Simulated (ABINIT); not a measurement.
# MoRu (P-6m2) in ABINIT: equation of state

How stiff is MoRu in PBE, and what volume does it want? The cell is scaled to several volumes.

All numbers are computed with ABINIT 10.8.3 (patched build); they aren't measurements. Logs are shortened: lines on timing, memory, paths and dates and some standing lists are left out, and cuts for length are marked. The log counts tension as positive stress, the text compression.

## Step 1: Starting point

Symmetry: P-6m2, No. 187, hexagonal system. Conventional cell: a = 2.777 Å, b = 2.777 Å, c = 4.464 Å, α = 90.00°, β = 90.00°, γ = 120.00°. Ru (site symmetry -6m2) is surrounded by 6 Mo at 2.75 Å and 6 Ru at 2.78 Å. Mo (site symmetry -6m2) is surrounded by 6 Ru at 2.75 Å and 6 Mo at 2.78 Å.

The cell comes from a database or a generator and needn't be the stable form of this composition.

## Step 2: Equation of state, PBE

The input, run.abi:

```
ndtset 7
getwfk -1
scalecart1 3*0.9795861087
scalecart2 3*0.9864848297
scalecart3 3*0.9932883884
scalecart4 3*1.0000000000
scalecart5 3*1.0066227096
scalecart6 3*1.0131594038
scalecart7 3*1.0196128224

pp_dirpath "./"
pseudos "Ru.GGA_PBE-JTH.xml, Mo.GGA_PBE-JTH.xml"

acell 5.2485532989 5.248553299 8.4351837306
rprim
     1.0000000000     0.0000000000     0.0000000000
    -0.5000000000     0.8660254038     0.0000000000
     0.0000000000     0.0000000000     1.0000000000
ntypat 2
znucl 44 42
natom 2
typat 1 2
xred
     0.3333333333     0.6666666667     0.5000000000
     0.6666666667     0.3333333333     0.0000000000

ecut 15.0
pawecutdg 30.0

kptopt 1
ngkpt 11 11 6
nshiftk 1
shiftk 0.0 0.0 0.0

ixc 11

nband 19
occopt 3
tsmear 0.05 eV

nstep 100
tolvrs 1.0e-9

iomode 3
prtwf 1
prtden 0
prteig 0
prtebands 0
```

Potentials or basis: JTH PAW PBE v2.0.

On the command line:

```console
$ abinit run.abi > log 2>&1
```

run.abo:

```text
.Version 10.8.3 of ABINIT
 DATASET    1 : space group P-6 m 2 (#187); Bravais hP (primitive hexag.)
================================================================================
 Values of the parameters that define the memory need for DATASET  1.
     intxc =       0    ionmov =       0      iscf =      17    lmnmax =      18
     lnmax =       6     mgfft =      30  mpssoang =       3    mqgrid =    3001
     natom =       2  nloc_mem =       2    nspden =       1   nspinor =       1
    nsppol =       1      nsym =      12    n1xccc =       1    ntypat =       2
    occopt =       3   xclevel =       2
       mpw =         543          nfft =        9720          nkpt =          64
 PAW method is used; the additional fine FFT grid is defined by:
   mgfftf=        45    nfftf =     32805
================================================================================
================================================================================
[... 71 lines left out ...]
 DATASET    7 : space group P-6 m 2 (#187); Bravais hP (primitive hexag.)
================================================================================
 Values of the parameters that define the memory need for DATASET  7.
     intxc =       0    ionmov =       0      iscf =      17    lmnmax =      18
     lnmax =       6     mgfft =      30  mpssoang =       3    mqgrid =    3001
     natom =       2  nloc_mem =       2    nspden =       1   nspinor =       1
    nsppol =       1      nsym =      12    n1xccc =       1    ntypat =       2
    occopt =       3   xclevel =       2
       mpw =         604          nfft =       12000          nkpt =          64
 PAW method is used; the additional fine FFT grid is defined by:
   mgfftf=        45    nfftf =     40500
================================================================================
================================================================================

--------------------------------------------------------------------------------
------------- Echo of variables that govern the present computation ------------
--------------------------------------------------------------------------------
 -outvars: echo values of preprocessed input variables --------
            acell      5.2485532989E+00  5.2485532990E+00  8.4351837306E+00 Bohr
              amu      1.01070000E+02  9.59400000E+01
             ecut      1.50000000E+01 Hartree
           getwfk          -1
                       outvar_i_n : Printing only first  50 k-points.
              ixc          11
           jdtset        1    2    3    4    5    6    7
                       outvar_i_n : Printing only first  50 k-points.
         kptrlatt       11    0    0      0   11    0      0    0    6
          kptrlen1     4.95779328E+01
          kptrlen2     4.99270847E+01
          kptrlen3     5.02714203E+01
          kptrlen4     5.06111024E+01
          kptrlen5     5.09462850E+01
          kptrlen6     5.12771143E+01
          kptrlen7     5.16037289E+01
            natom           2
            nband          19
           ndtset           7
            ngfft1         18      18      30
            ngfft2         20      20      30
            ngfft3         20      20      30
            ngfft4         20      20      30
            ngfft5         20      20      30
            ngfft6         20      20      30
            ngfft7         20      20      30
          ngfftdg1         27      27      45
          ngfftdg2         27      27      45
          ngfftdg3         27      27      45
          ngfftdg4         27      27      45
          ngfftdg5         30      30      45
          ngfftdg6         30      30      45
          ngfftdg7         30      30      45
             nkpt          64
            nstep         100
             nsym          12
           ntypat           2
                       prtocc : prtvol=0, do not print more k-points.
           occopt           3
        pawecutdg      3.00000000E+01 Hartree
         pawxcdev           0
           prtden           0
        prtebands           0
           prteig           0
            rprim1     9.7958610870E-01  0.0000000000E+00  0.0000000000E+00
                      -4.8979305435E-01  8.4834645534E-01  0.0000000000E+00
                       0.0000000000E+00  0.0000000000E+00  9.7958610870E-01
            rprim2     9.8648482970E-01  0.0000000000E+00  0.0000000000E+00
                      -4.9324241485E-01  8.5432092298E-01  0.0000000000E+00
                       0.0000000000E+00  0.0000000000E+00  9.8648482970E-01
            rprim3     9.9328838840E-01  0.0000000000E+00  0.0000000000E+00
                      -4.9664419420E-01  8.6021297765E-01  0.0000000000E+00
                       0.0000000000E+00  0.0000000000E+00  9.9328838840E-01
            rprim4     1.0000000000E+00  0.0000000000E+00  0.0000000000E+00
                      -5.0000000000E-01  8.6602540380E-01  0.0000000000E+00
                       0.0000000000E+00  0.0000000000E+00  1.0000000000E+00
            rprim5     1.0066227096E+00  0.0000000000E+00  0.0000000000E+00
                      -5.0331135480E-01  8.7176083856E-01  0.0000000000E+00
                       0.0000000000E+00  0.0000000000E+00  1.0066227096E+00
            rprim6     1.0131594038E+00  0.0000000000E+00  0.0000000000E+00
                      -5.0657970190E-01  8.7742178179E-01  0.0000000000E+00
                       0.0000000000E+00  0.0000000000E+00  1.0131594038E+00
            rprim7     1.0196128224E+00  0.0000000000E+00  0.0000000000E+00
                      -5.0980641120E-01  8.8301060624E-01  0.0000000000E+00
                       0.0000000000E+00  0.0000000000E+00  1.0196128224E+00
          spgroup         187
           tolvrs      1.00000000E-09
           tsmear      1.83746611E-03 Hartree
            typat      1  2
           useylm           1
                       outvars : Printing only first  50 k-points.
           xangst1    -1.5331459216E-10  1.5708066638E+00  2.1862926838E+00
                       1.3603584751E+00  7.8540333196E-01  0.0000000000E+00
           xangst2    -1.5439470059E-10  1.5818690470E+00  2.2016896184E+00
                       1.3699387799E+00  7.9093452356E-01  0.0000000000E+00
           xangst3    -1.5545972088E-10  1.5927788336E+00  2.2168741647E+00
                       1.3793869322E+00  7.9638941683E-01  0.0000000000E+00
           xangst4    -1.5651027032E-10  1.6035411792E+00  2.2318534985E+00
                       1.3887073969E+00  8.0177058962E-01  4.9557102832E-16
           xangst5    -1.5754625116E-10  1.6141609667E+00  2.2466344161E+00
                       1.3979044027E+00  8.0708048340E-01  0.0000000000E+00
           xangst6    -1.5856949121E-10  1.6246428251E+00  2.2612233599E+00
                       1.4069819583E+00  8.1232141257E-01  0.0000000000E+00
           xangst7    -1.5957992800E-10  1.6349911475E+00  2.2756264448E+00
                       1.4159438684E+00  8.1749557380E-01  0.0000000000E+00
            xcart1    -2.8972259029E-10  2.9683943914E+00  4.1314944034E+00
                       2.5707049509E+00  1.4841971958E+00  0.0000000000E+00
            xcart2    -2.9176369941E-10  2.9892992660E+00  4.1605903930E+00
                       2.5888091033E+00  1.4946496331E+00  0.0000000000E+00
            xcart3    -2.9377629607E-10  3.0099157746E+00  4.1892850268E+00
                       2.6066635236E+00  1.5049578874E+00  0.0000000000E+00
            xcart4    -2.9576154680E-10  3.0302536602E+00  4.2175918653E+00
                       2.6242766492E+00  1.5151268302E+00  9.3649351947E-16
            xcart5    -2.9771926686E-10  3.0503221502E+00  4.2455237514E+00
                       2.6416564713E+00  1.5251610752E+00  0.0000000000E+00
            xcart6    -2.9965291031E-10  3.0701299918E+00  4.2730928597E+00
                       2.6588105653E+00  1.5350649960E+00  0.0000000000E+00
            xcart7    -3.0156235910E-10  3.0896854871E+00  4.3003107455E+00
                       2.6757461210E+00  1.5448427436E+00  0.0000000000E+00
             xred      3.3333333330E-01  6.6666666670E-01  5.0000000000E-01
                       6.6666666663E-01  3.3333333337E-01  0.0000000000E+00
            znucl       44.00000   42.00000

================================================================================

 chkinp: Checking input parameters for consistency, jdtset=   1.

 chkinp: Checking input parameters for consistency, jdtset=   2.
[... 40 lines left out ...]
 getcut: wavevector=  0.0000  0.0000  0.0000  ngfft=  27  27  45
         ecut(hartree)=     30.000   => boxcut(ratio)=   2.05302

--- Pseudopotential description ------------------------------------------------
- pspini: atom type   1  psp file is ./Ru.GGA_PBE-JTH.xml
 Pseudopotential format is: paw10
 basis_size (lnmax)=  6 (lmn_size= 18), orbitals=   0   0   1   1   2   2
 Spheres core radius: rc_sph= 2.21046734
 Shapefunction is SIN type: shapef(r)=[sin(pi*r/rshp)/(pi*r/rshp)]**2
 Radius for shape functions =  2.00219127
 Compensation charge density is not taken into account in XC energy/potential

- pspini: atom type   2  psp file is ./Mo.GGA_PBE-JTH.xml
 Pseudopotential format is: paw10
 basis_size (lnmax)=  6 (lmn_size= 18), orbitals=   0   0   1   1   2   2
 Spheres core radius: rc_sph= 2.20740211
 Shapefunction is SIN type: shapef(r)=[sin(pi*r/rshp)/(pi*r/rshp)]**2
 Radius for shape functions =  1.91008465
 Compensation charge density is not taken into account in XC energy/potential

   1.79598575E+03                                ecore*ucvol(ha*bohr**3)
--------------------------------------------------------------------------------

[... 1280 lines left out ...]
-Cartesian components of stress tensor (GPa)         [Pressure= -1.5923E+01 GPa]
- sigma(1 1)=  1.51062625E+01  sigma(3 2)=  0.00000000E+00
- sigma(2 2)=  1.51062624E+01  sigma(3 1)=  0.00000000E+00
- sigma(3 3)=  1.75573015E+01  sigma(2 1)=  1.29402637E-08

== END DATASET(S) ==============================================================
================================================================================

 -outvars: echo values of variables after computation  --------
            acell      5.2485532989E+00  5.2485532990E+00  8.4351837306E+00 Bohr
           etotal1    -1.6453050079E+02
           etotal2    -1.6453227954E+02
           etotal3    -1.6453315962E+02
           etotal4    -1.6453323129E+02
           etotal5    -1.6453256115E+02
           etotal6    -1.6453124565E+02
           etotal7    -1.6452934797E+02
            fcart1    -1.0474345653E-28 -6.0473662824E-29 -0.0000000000E+00
                       1.0474345653E-28  6.0473662824E-29 -0.0000000000E+00
            fcart2     0.0000000000E+00  0.0000000000E+00 -0.0000000000E+00
                       0.0000000000E+00  0.0000000000E+00 -0.0000000000E+00
            fcart3    -0.0000000000E+00 -0.0000000000E+00 -0.0000000000E+00
                      -0.0000000000E+00 -0.0000000000E+00 -0.0000000000E+00
            fcart4     1.0260523500E-28 -5.9239160043E-29 -0.0000000000E+00
                      -1.0260523500E-28  5.9239160043E-29 -0.0000000000E+00
            fcart5    -3.0579054303E-28 -1.7654825233E-28 -0.0000000000E+00
                       3.0579054303E-28  1.7654825233E-28 -0.0000000000E+00
[... 38 lines left out ...]
                       0.0000000000E+00  0.0000000000E+00  4.3983062248E-13
           xangst1    -1.5331459216E-10  1.5708066638E+00  2.1862926838E+00
                       1.3603584751E+00  7.8540333196E-01  0.0000000000E+00
           xangst2    -1.5439470059E-10  1.5818690470E+00  2.2016896184E+00
                       1.3699387799E+00  7.9093452356E-01  0.0000000000E+00
           xangst3    -1.5545972088E-10  1.5927788336E+00  2.2168741647E+00
                       1.3793869322E+00  7.9638941683E-01  0.0000000000E+00
           xangst4    -1.5651027032E-10  1.6035411792E+00  2.2318534985E+00
                       1.3887073969E+00  8.0177058962E-01  4.9557102832E-16
           xangst5    -1.5754625116E-10  1.6141609667E+00  2.2466344161E+00
                       1.3979044027E+00  8.0708048340E-01  0.0000000000E+00
           xangst6    -1.5856949121E-10  1.6246428251E+00  2.2612233599E+00
                       1.4069819583E+00  8.1232141257E-01  0.0000000000E+00
           xangst7    -1.5957992800E-10  1.6349911475E+00  2.2756264448E+00
                       1.4159438684E+00  8.1749557380E-01  0.0000000000E+00
             xred      3.3333333330E-01  6.6666666670E-01  5.0000000000E-01
                       6.6666666663E-01  3.3333333337E-01  0.0000000000E+00
 Calculation completed.
```

Wall time 2.8 min (1 thread of Arm Neoverse V1, shared host); peak memory 0.14 GiB.

What came out:

| Item | Value |
| --- | --- |
| Equilibrium volume | 14.79 Å³/atom |
| Bulk modulus at fixed shape and positions | 276 GPa |
| Pressure derivative of the bulk modulus | 4.4 |

Energy against volume, from the lowest point:
```tsv
volume (Å³/atom)	energy (meV/atom)
14.015	37.15
14.314	12.95
14.612	0.98
14.910	0.00
15.208	9.12
15.506	27.02
15.805	52.84
```

Caveat: pressures at fixed basis lie under the slope of the energies; the cell was scaled at fixed shape and fractional positions, which overstates the stiffness of a crystal with free parameters, most of all of layers and chains.
